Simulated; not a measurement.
# GeH (doublet): from Hartree-Fock to the top rungs at distance Ge1–H2 = 1.434 Å, cc-pVQZ

Aim: climb from Hartree-Fock through coupled cluster and multireference methods for GeH (doublet) at one geometry and basis, and see what each rung misses.

Computed with an electronic-structure code, Gaussian basis. Level: cc-pVQZ, core rule «outside noble gas», up to 14 orbitals frozen.

To be run: UHF; CCSD(T) on ROHF; CCSD(T) on UHF; BCCD(T) on ROHF; CCSDT(Q) on ROHF; CCSDT(Q) on UHF; CASSCF and MRCISD+Q, 3 electrons in 3 orbitals; CASSCF and NEVPT2, 3 electrons in 3 orbitals; CASSCF and MRCISD+Q, 5 electrons in 5 orbitals; CASSCF and NEVPT4(SD), 5 electrons in 5 orbitals; CASSCF and NEVPT2, 5 electrons in 5 orbitals.

10 further runs of the same task are left out: 1 for a known fault of the program, 9 that didn't finish. Runs told in other sessions of the task aren't counted.

## Step 1: What is computed

The geometry derives from a PBE0/def2-TZVP stationary point (not a proven minimum). One bond is set to the value named and the two fragments are kept rigid. No spin-orbit coupling is included. The filled d shell of Ge may be among the frozen orbitals whatever the setting's name suggests.

2 atoms, charge 0, spin multiplicity 2.

Atoms are counted from 1 here; the program's logs count them from 0.

Bond lengths: Ge1–H2 1.434 Å.

In the tables R marks a restricted open-shell determinant and U an unrestricted one; 'pair' is the active space of 3 electrons in 3 orbitals; 'valence' is the active space of 5 electrons in 5 orbitals; energies count from the table's Hartree-Fock row.

## Step 2: UHF

Input file in.yaml:

```yaml
crystal:
  periodic: [false, false, false]
  atoms:
    - {symbol: Ge, position_ang: [0.000000, 0.000000, 0.000000]}
    - {symbol: H, position_ang: [0.000000, 0.000000, 1.434000]}
basis:
  gaussian: {orbitals: cc-pVQZ}
magnetization: {spin_polarized: true, initial_magnetization: 1}
hamiltonian: {xc: hf}
output: {orbitals: {seedname: orbitals}}
```

On the command line:

```console
dft run in.yaml --threads 1 --pin off --events-out ev --progress --plain --max-ram 4096MiB --backend cpu
```

Output:

```text
Functional definition: HF
  name "HF"
  cite "Fock, Z. Phys. 61, 126 (1930) doi:10.1007/BF01340294"
  parent pbe
  exchange = exact_x
  correlation = 0
636 factors; their error is unknown
mean field evaluation 1: about -56487.7310 eV, gradient 5.5e0 eV
mean field evaluation 2: about -56488.0614 eV, gradient 1.9e0 eV
mean field evaluation 4: about -56488.1154 eV, gradient 2.7e-1 eV
mean field evaluation 8: about -56488.9084 eV, gradient 4.7e-2 eV
mean field evaluation 16: about -56488.9084 eV, gradient 3.9e-6 eV
mean field evaluation 32: about -56488.6155 eV, gradient 1.8e0 eV
mean field -56488.90841725 eV, -2075.9290947766 hartree, gradient 3.9e-6 eV, S^2 0.765534; 0 other end points of the search recorded, 0 dependent functions left out
reference -56488.90841725 eV, -2075.9290947766 hartree; 17, 16 occupied and 81, 82 virtual orbitals, 636 factors
Total energy: -56488.90841725 eV, -2075.9290947766 hartree
```

Run time: 1.9 s. Hardware: 1 thread of AMD EPYC 7R13, shared host.

From the report: ⟨S²⟩ of the determinant 0.766 (pure doublet: 0.75).

## Step 3: CCSD(T) on ROHF

Input file in.yaml:

```yaml
crystal:
  periodic: [false, false, false]
  atoms:
    - {symbol: Ge, position_ang: [0.000000, 0.000000, 0.000000]}
    - {symbol: H, position_ang: [0.000000, 0.000000, 1.434000]}
basis:
  gaussian: {orbitals: cc-pVQZ}
magnetization: {spin_polarized: false, initial_magnetization: 1}
correlation: {method: ccsd_t, electrons: outside_noble_gas}
```

Same command.

Output:

```text
Functional definition: HF
  name "HF"
  cite "Fock, Z. Phys. 61, 126 (1930) doi:10.1007/BF01340294"
  parent pbe
  exchange = exact_x
  correlation = 0
608 factors; integrals over basis functions are off by at most 6.8e-4 eV
mean field evaluation 1: about -56488.4890 eV, gradient 6.6e0 eV
mean field evaluation 2: about -56488.4894 eV, gradient 6.6e0 eV
mean field evaluation 4: about -56488.7969 eV, gradient 1.1e0 eV
mean field evaluation 8: about -56488.7983 eV, gradient 5.0e-4 eV
mean field evaluation 16: about -56488.2981 eV, gradient 5.5e0 eV
mean field evaluation 32: about -56488.7973 eV, gradient 3.2e-1 eV
mean field -56488.79829004 eV, -2075.9250476764 hartree, gradient 2.6e-6 eV, S^2 0.750000; 2 other end points of the search recorded, 0 dependent functions left out
mean field evaluation 64: about -56488.8531 eV, gradient 1.9e0 eV
14 core orbitals not correlated: weight in the atoms' cores, before any rotation towards them, 0.999 or more for the frozen orbitals, at most 0.001 for the correlated occupied ones
reference -56488.79829004 eV, -2075.9250476764 hartree; 3, 2 occupied and 81, 82 virtual orbitals, 608 factors
second order -2.25036675 eV of doubles, -0.06035029 eV of singles
cycle   1  -2.64436443 eV  change   -3.3e-1 eV  update   5.1e-2
cycle   2  -2.79075256 eV  change   -1.5e-1 eV  update   2.1e-2
cycle   3  -2.79973200 eV  change   -9.0e-3 eV  update   6.0e-3
cycle   4  -2.80072651 eV  change   -9.9e-4 eV  update   1.8e-3
cycle   5  -2.80039506 eV  change    3.3e-4 eV  update   6.3e-4
cycle   6  -2.80042624 eV  change   -3.1e-5 eV  update   1.9e-4
cycle   7  -2.80048702 eV  change   -6.1e-5 eV  update   5.3e-5
cycle   8  -2.80047936 eV  change    7.7e-6 eV  update   1.5e-5
cycle   9  -2.80047610 eV  change    3.3e-6 eV  update   4.6e-6
perturbative correction -0.07669225 eV, -0.0028183882 hartree
Total energy: -56491.67545839 eV, -2076.0307816628 hartree
```

It took 5.5 s on 1 thread of AMD EPYC 7R13, shared host; peak memory 0.39 GiB.

From the report: correlation -2.8772 eV; T1 0.020; largest double amplitude 0.07.

## Step 4: CCSD(T) on UHF

in.yaml: that of step 3 with these lines changed.

```diff
@@ -7,3 +7,3 @@
   gaussian: {orbitals: cc-pVQZ}
-magnetization: {spin_polarized: false, initial_magnetization: 1}
+magnetization: {spin_polarized: true, initial_magnetization: 1}
 correlation: {method: ccsd_t, electrons: outside_noble_gas}
```

Launched as before.

Output:

```text
Functional definition: HF
  name "HF"
  cite "Fock, Z. Phys. 61, 126 (1930) doi:10.1007/BF01340294"
  parent pbe
  exchange = exact_x
  correlation = 0
608 factors; integrals over basis functions are off by at most 6.8e-4 eV
mean field evaluation 1: about -56488.5230 eV, gradient 5.5e0 eV
mean field evaluation 2: about -56488.5235 eV, gradient 5.5e0 eV
mean field evaluation 4: about -56488.9038 eV, gradient 7.5e-1 eV
mean field evaluation 8: about -56488.9088 eV, gradient 1.6e-3 eV
mean field evaluation 16: about -56488.9071 eV, gradient 2.8e-1 eV
mean field evaluation 32: about -56488.9076 eV, gradient 6.1e-2 eV
mean field evaluation 64: about -56486.6085 eV, gradient 7.9e-3 eV
mean field evaluation 96: about -56485.4162 eV, gradient 3.5e-1 eV
mean field evaluation 128: about -56486.6085 eV, gradient 8.9e-3 eV
mean field evaluation 160: about -56486.4869 eV, gradient 5.2e-4 eV
mean field -56488.90882613 eV, -2075.9291098025 hartree, gradient 3.0e-6 eV, S^2 0.765534; 7 other end points of the search recorded, 0 dependent functions left out
determinant -56488.90882613 eV, -2075.9291098025 hartree, with singles and doubles -56491.71457957 eV, -2076.0322193397 hartree
determinant -56486.60851915 eV, -2075.8445750804 hartree, with singles and doubles -56489.30108501 eV, -2075.9435250505 hartree
determinant -56486.48690089 eV, -2075.8401056918 hartree, with singles and doubles -56489.13442997 eV, -2075.9374005907 hartree
determinant -56485.41813616 eV, -2075.8008293124 hartree, with singles and doubles -56488.35643358 eV, -2075.9088097510 hartree
14 core orbitals not correlated: weight in the atoms' cores, before any rotation towards them, 0.999 or more for the frozen orbitals, at most 0.001 for the correlated occupied ones
reference -56488.90882613 eV, -2075.9291098025 hartree; 3, 2 occupied and 81, 82 virtual orbitals, 608 factors
second order -2.18496065 eV of doubles, -0.00000000 eV of singles
cycle   1  -2.68902273 eV  change   -2.2e-1 eV  update   2.0e-2
cycle   2  -2.69550852 eV  change   -6.5e-3 eV  update   4.3e-3
cycle   3  -2.69646837 eV  change   -9.6e-4 eV  update   1.6e-3
cycle   4  -2.69713277 eV  change   -6.6e-4 eV  update   4.3e-4
cycle   5  -2.69727658 eV  change   -1.4e-4 eV  update   1.4e-4
cycle   6  -2.69732165 eV  change   -4.5e-5 eV  update   3.9e-5
cycle   7  -2.69733575 eV  change   -1.4e-5 eV  update   1.3e-5
cycle   8  -2.69733679 eV  change   -1.0e-6 eV  update   4.0e-6
perturbative correction -0.07286746 eV, -0.0026778299 hartree
Total energy: -56491.67903038 eV, -2076.0309129312 hartree
```

Wall time 8 s (1 thread of AMD EPYC 7R13, shared host); peak memory 0.38 GiB.

From the report: ⟨S²⟩ of the determinant 0.766 (pure doublet: 0.75); correlation -2.7702 eV; T1 0.015; largest double amplitude 0.07.

## Step 5: BCCD(T) on ROHF

Input file in.yaml:

```yaml
crystal:
  periodic: [false, false, false]
  atoms:
    - {symbol: Ge, position_ang: [0.000000, 0.000000, 0.000000]}
    - {symbol: H, position_ang: [0.000000, 0.000000, 1.434000]}
basis:
  gaussian: {orbitals: cc-pVQZ}
magnetization: {spin_polarized: false, initial_magnetization: 1}
correlation: {method: bccd_t, electrons: outside_noble_gas}
```

On the command line:

```console
dft run in.yaml --threads 2 --pin off --events-out ev --progress --plain --max-ram 24576MiB --backend cuda --devices 0, --max-vram 18GiB
```

Output:

```text
Functional definition: HF
  name "HF"
  cite "Fock, Z. Phys. 61, 126 (1930) doi:10.1007/BF01340294"
  parent pbe
  exchange = exact_x
  correlation = 0
608 factors; integrals over basis functions are off by at most 6.8e-4 eV
mean field evaluation 1: about -56488.4890 eV, gradient 6.6e0 eV
mean field evaluation 2: about -56488.4894 eV, gradient 6.6e0 eV
mean field evaluation 4: about -56488.7964 eV, gradient 1.1e0 eV
mean field evaluation 8: about -56488.7983 eV, gradient 5.0e-4 eV
mean field evaluation 16: about -56488.2981 eV, gradient 5.5e0 eV
mean field evaluation 32: about -56488.7973 eV, gradient 3.2e-1 eV
mean field -56488.79829004 eV, -2075.9250476764 hartree, gradient 2.6e-6 eV, S^2 0.750000; 2 other end points of the search recorded, 0 dependent functions left out
mean field evaluation 64: about -56488.8531 eV, gradient 1.9e0 eV
14 core orbitals not correlated: weight in the atoms' cores, before any rotation towards them, 0.999 or more for the frozen orbitals, at most 0.001 for the correlated occupied ones
reference -56488.79829004 eV, -2075.9250476764 hartree; 3, 2 occupied and 81, 82 virtual orbitals, 608 factors
second order -2.25036675 eV of doubles, -0.06035029 eV of singles
cycle   1  -2.65118183 eV  change   -3.4e-1 eV  update   5.1e-2
cycle   2  -2.79113380 eV  change   -1.4e-1 eV  update   2.1e-2
cycle   3  -2.80013821 eV  change   -9.0e-3 eV  update   6.2e-3
cycle   4  -2.80103999 eV  change   -9.0e-4 eV  update   2.0e-3
cycle   5  -2.80082548 eV  change    2.1e-4 eV  update   6.5e-4
cycle   6  -2.80089256 eV  change   -6.7e-5 eV  update   1.9e-4
cycle   7  -2.80094284 eV  change   -5.0e-5 eV  update   5.7e-5
cycle   8  -2.80093613 eV  change    6.7e-6 eV  update   1.5e-5
cycle   9  -2.80093232 eV  change    3.8e-6 eV  update   4.4e-6
perturbative correction -0.07598318 eV, -0.0027923305 hartree
Total energy: -56491.67520555 eV, -2076.0307723713 hartree
```

Run time: 6.5 s. Hardware: 1 × H100 (card shared with other runs) with 2 threads of AMD EPYC 7R13, shared host; peak host memory 0.85 GiB.

From the report: correlation -2.8769 eV; largest double amplitude 0.07.

## Step 6: CCSDT(Q) on ROHF

in.yaml: that of step 5 with these lines changed.

```diff
@@ -8,2 +8,2 @@
 magnetization: {spin_polarized: false, initial_magnetization: 1}
-correlation: {method: bccd_t, electrons: outside_noble_gas}
+correlation: {method: ccsdt_q, electrons: outside_noble_gas}
```

The command is unchanged.

Output:

```text
Functional definition: HF
  name "HF"
  cite "Fock, Z. Phys. 61, 126 (1930) doi:10.1007/BF01340294"
  parent pbe
  exchange = exact_x
  correlation = 0
1083 factors; integrals over basis functions are off by at most 2.1e-7 eV
mean field evaluation 1: about -56488.4813 eV, gradient 6.6e0 eV
mean field evaluation 2: about -56488.4898 eV, gradient 6.6e0 eV
mean field evaluation 4: about -56488.7960 eV, gradient 1.1e0 eV
mean field evaluation 8: about -56488.7983 eV, gradient 4.0e-2 eV
mean field evaluation 16: about -56488.7739 eV, gradient 2.2e0 eV
mean field evaluation 32: about -56488.7978 eV, gradient 3.9e-1 eV
mean field evaluation 64: about -56488.7746 eV, gradient 2.1e0 eV
mean field -56488.79829139 eV, -2075.9250477259 hartree, gradient 2.6e-6 eV, S^2 0.750000; 2 other end points of the search recorded, 0 dependent functions left out
mean field evaluation 96: about -56488.8739 eV, gradient 4.4e-1 eV
14 core orbitals not correlated: weight in the atoms' cores, before any rotation towards them, 0.999 or more for the frozen orbitals, at most 0.001 for the correlated occupied ones
reference -56488.79829139 eV, -2075.9250477259 hartree; 3, 2 occupied and 81, 82 virtual orbitals, 1083 factors
second order -2.25037534 eV of doubles, -0.06035034 eV of singles
cycle   1  -2.64436056 eV  change   -3.3e-1 eV  update   5.6e-2
cycle   2  -2.89060751 eV  change   -2.5e-1 eV  update   2.6e-2
cycle   3  -2.88900785 eV  change    1.6e-3 eV  update   7.2e-3
cycle   4  -2.89194871 eV  change   -2.9e-3 eV  update   3.7e-3
cycle   5  -2.89261407 eV  change   -6.7e-4 eV  update   1.1e-3
cycle   6  -2.89184287 eV  change    7.7e-4 eV  update   5.2e-4
cycle   7  -2.89199500 eV  change   -1.5e-4 eV  update   1.8e-4
cycle   8  -2.89211196 eV  change   -1.2e-4 eV  update   5.1e-5
cycle   9  -2.89208299 eV  change    2.9e-5 eV  update   1.9e-5
cycle  10  -2.89207517 eV  change    7.8e-6 eV  update   7.1e-6
cycle  11  -2.89207591 eV  change   -7.4e-7 eV  update   2.6e-6
cycle  12  -2.89207762 eV  change   -1.7e-6 eV  update   8.9e-7
cycle  13  -2.89207767 eV  change   -5.3e-8 eV  update   3.7e-7
perturbative correction -0.00186524 eV, -0.0000685464 hartree
Total energy: -56491.69223430 eV, -2076.0313981664 hartree
```

Run time: 7.5 s. Hardware: 1 × H100 (card shared with other runs) with 2 threads of AMD EPYC 7R13, shared host; peak host memory 0.84 GiB.

From the report: correlation -2.8939 eV; T1 0.020; largest double amplitude 0.08.

## Step 7: CCSDT(Q) on UHF

in.yaml: that of step 6 with these lines changed.

```diff
@@ -7,3 +7,3 @@
   gaussian: {orbitals: cc-pVQZ}
-magnetization: {spin_polarized: false, initial_magnetization: 1}
+magnetization: {spin_polarized: true, initial_magnetization: 1}
 correlation: {method: ccsdt_q, electrons: outside_noble_gas}
```

Launched as before.

Output:

```text
Functional definition: HF
  name "HF"
  cite "Fock, Z. Phys. 61, 126 (1930) doi:10.1007/BF01340294"
  parent pbe
  exchange = exact_x
  correlation = 0
1083 factors; integrals over basis functions are off by at most 2.1e-7 eV
mean field evaluation 1: about -56488.5151 eV, gradient 5.5e0 eV
mean field evaluation 2: about -56488.5239 eV, gradient 5.5e0 eV
mean field evaluation 4: about -56488.9032 eV, gradient 7.4e-1 eV
mean field evaluation 8: about -56488.9088 eV, gradient 4.0e-3 eV
mean field evaluation 16: about -56488.9032 eV, gradient 7.6e-1 eV
mean field evaluation 32: about -56488.7520 eV, gradient 1.2e0 eV
mean field evaluation 64: about -56488.9088 eV, gradient 2.9e-2 eV
mean field evaluation 96: about -56486.6085 eV, gradient 2.1e-2 eV
mean field evaluation 128: about -56485.4181 eV, gradient 4.0e-4 eV
mean field evaluation 160: about -56486.4524 eV, gradient 3.3e0 eV
mean field -56488.90882764 eV, -2075.9291098581 hartree, gradient 1.8e-6 eV, S^2 0.765534; 7 other end points of the search recorded, 0 dependent functions left out
determinant -56488.90882764 eV, -2075.9291098581 hartree, with singles and doubles -56491.71458928 eV, -2076.0322196968 hartree
determinant -56486.60852125 eV, -2075.8445751575 hartree, with singles and doubles -56489.30110592 eV, -2075.9435258191 hartree
determinant -56486.48690303 eV, -2075.8401057703 hartree, with singles and doubles -56489.13444989 eV, -2075.9374013230 hartree
determinant -56485.41813736 eV, -2075.8008293564 hartree, with singles and doubles -56488.35644732 eV, -2075.9088102557 hartree
14 core orbitals not correlated: weight in the atoms' cores, before any rotation towards them, 0.999 or more for the frozen orbitals, at most 0.001 for the correlated occupied ones
reference -56488.90882764 eV, -2075.9291098581 hartree; 3, 2 occupied and 81, 82 virtual orbitals, 1083 factors
second order -2.18496890 eV of doubles, -0.00000000 eV of singles
cycle   1  -2.52307309 eV  change   -3.4e-1 eV  update   5.9e-2
cycle   2  -2.78307919 eV  change   -2.6e-1 eV  update   2.8e-2
cycle   3  -2.78315254 eV  change   -7.3e-5 eV  update   7.6e-3
cycle   4  -2.78521156 eV  change   -2.1e-3 eV  update   3.6e-3
cycle   5  -2.78594182 eV  change   -7.3e-4 eV  update   1.1e-3
cycle   6  -2.78524453 eV  change    7.0e-4 eV  update   5.1e-4
cycle   7  -2.78538301 eV  change   -1.4e-4 eV  update   1.8e-4
cycle   8  -2.78550445 eV  change   -1.2e-4 eV  update   5.5e-5
cycle   9  -2.78546977 eV  change    3.5e-5 eV  update   2.1e-5
cycle  10  -2.78546144 eV  change    8.3e-6 eV  update   7.9e-6
cycle  11  -2.78546209 eV  change   -6.5e-7 eV  update   2.9e-6
cycle  12  -2.78546422 eV  change   -2.1e-6 eV  update   9.6e-7
cycle  13  -2.78546441 eV  change   -1.9e-7 eV  update   3.4e-7
perturbative correction -0.00180115 eV, -0.0000661910 hartree
Total energy: -56491.69609319 eV, -2076.0315399780 hartree
```

It took 14 s on 1 × H100 (card shared with other runs) with 2 threads of AMD EPYC 7R13, shared host; peak host memory 0.87 GiB.

From the report: ⟨S²⟩ of the determinant 0.766 (pure doublet: 0.75); correlation -2.7873 eV; T1 0.015; largest double amplitude 0.07.

## Step 8: CASSCF and MRCISD+Q, 3 electrons in 3 orbitals

Input file in.yaml:

```yaml
crystal:
  periodic: [false, false, false]
  atoms:
    - {symbol: Ge, position_ang: [0.000000, 0.000000, 0.000000]}
    - {symbol: H, position_ang: [0.000000, 0.000000, 1.434000]}
basis:
  gaussian: {orbitals: cc-pVQZ}
magnetization: {spin_polarized: false, initial_magnetization: 1}
correlation: {method: fic_mrcisd_q, electrons: outside_noble_gas, active_space: {window: {electrons: 3, orbitals: 3}}}
```

Same command.

Output:

```text
Functional definition: HF
  name "HF"
  cite "Fock, Z. Phys. 61, 126 (1930) doi:10.1007/BF01340294"
  parent pbe
  exchange = exact_x
  correlation = 0
608 factors; integrals over basis functions are off by at most 6.8e-4 eV
mean field evaluation 1: about -56488.4890 eV, gradient 6.6e0 eV
mean field evaluation 2: about -56488.4894 eV, gradient 6.6e0 eV
mean field evaluation 4: about -56488.7964 eV, gradient 1.1e0 eV
mean field evaluation 8: about -56488.7983 eV, gradient 5.0e-4 eV
mean field evaluation 16: about -56488.7983 eV, gradient 2.6e-6 eV
mean field -56488.79829004 eV, -2075.9250476764 hartree, gradient 2.6e-6 eV, S^2 0.750000; 2 other end points of the search recorded, 0 dependent functions left out
reference -56488.79829004 eV, -2075.9250476764 hartree; 17, 16 occupied and 81, 82 virtual orbitals, 608 factors
state -56489.23458470 eV, -2075.9410812093 hartree
contracted CI cycle   1: correlation 0.00000000 eV, 0.0000000000 hartree, residual 1.27e1 eV
contracted CI cycle   2: correlation -2.21221778 eV, -0.0812975038 hartree, residual 2.77e0 eV
contracted CI cycle   3: correlation -2.32140807 eV, -0.0853101731 hartree, residual 6.76e-1 eV
contracted CI cycle   4: correlation -2.33032783 eV, -0.0856379681 hartree, residual 2.27e-1 eV
contracted CI cycle   5: correlation -2.33114220 eV, -0.0856678956 hartree, residual 7.30e-2 eV
contracted CI cycle   6: correlation -2.33121183 eV, -0.0856704546 hartree, residual 1.86e-2 eV
contracted CI cycle   7: correlation -2.33121711 eV, -0.0856706488 hartree, residual 5.10e-3 eV
contracted CI cycle   8: correlation -2.33121752 eV, -0.0856706637 hartree, residual 1.47e-3 eV
contracted CI cycle   9: correlation -2.33121755 eV, -0.0856706649 hartree, residual 4.42e-4 eV
state -56489.23458470 eV, -2075.9410812093 hartree; corrected -56491.69464105 eV, -2076.0314866127 hartree
state -56489.16390067 eV, -2075.9384836191 hartree
contracted CI cycle   1: correlation 0.00000000 eV, 0.0000000000 hartree, residual 1.23e1 eV
contracted CI cycle   2: correlation -2.24063612 eV, -0.0823418586 hartree, residual 2.90e0 eV
contracted CI cycle   3: correlation -2.37288790 eV, -0.0872020221 hartree, residual 9.79e-1 eV
contracted CI cycle   4: correlation -2.39069605 eV, -0.0878564595 hartree, residual 4.61e-1 eV
contracted CI cycle   5: correlation -2.39413351 eV, -0.0879827837 hartree, residual 2.11e-1 eV
contracted CI cycle   6: correlation -2.39495909 eV, -0.0880131233 hartree, residual 1.11e-1 eV
contracted CI cycle   7: correlation -2.39515898 eV, -0.0880204691 hartree, residual 4.89e-2 eV
contracted CI cycle   8: correlation -2.39519619 eV, -0.0880218363 hartree, residual 1.94e-2 eV
contracted CI cycle   9: correlation -2.39520193 eV, -0.0880220475 hartree, residual 7.21e-3 eV
contracted CI cycle  10: correlation -2.39520270 eV, -0.0880220755 hartree, residual 2.62e-3 eV
contracted CI cycle  11: correlation -2.39520279 eV, -0.0880220789 hartree, residual 8.92e-4 eV
state -56489.16390067 eV, -2075.9384836191 hartree; corrected -56491.71540524 eV, -2076.0322496825 hartree
state -56489.16390067 eV, -2075.9384836191 hartree; corrected -56491.71540524 eV, -2076.0322496825 hartree
WARN: the results are in doubt because another end's mean lies 0.071 eV lower, and its corrected mean 0.021 eV higher
Total energy: -56491.71540524 eV, -2076.0322496825 hartree
In doubt: another end's mean lies 0.071 eV lower, and its corrected mean 0.021 eV higher
```

Wall time 6 s (1 × H100 (card shared with other runs) with 2 threads of AMD EPYC 7R13, shared host); peak host memory 0.81 GiB.

From the report: 5 determinants; active occupations 1.98, 1.00, 0.02. The program marks this result as in doubt; its last lines say why.

(Continued in part 2 of 2.)
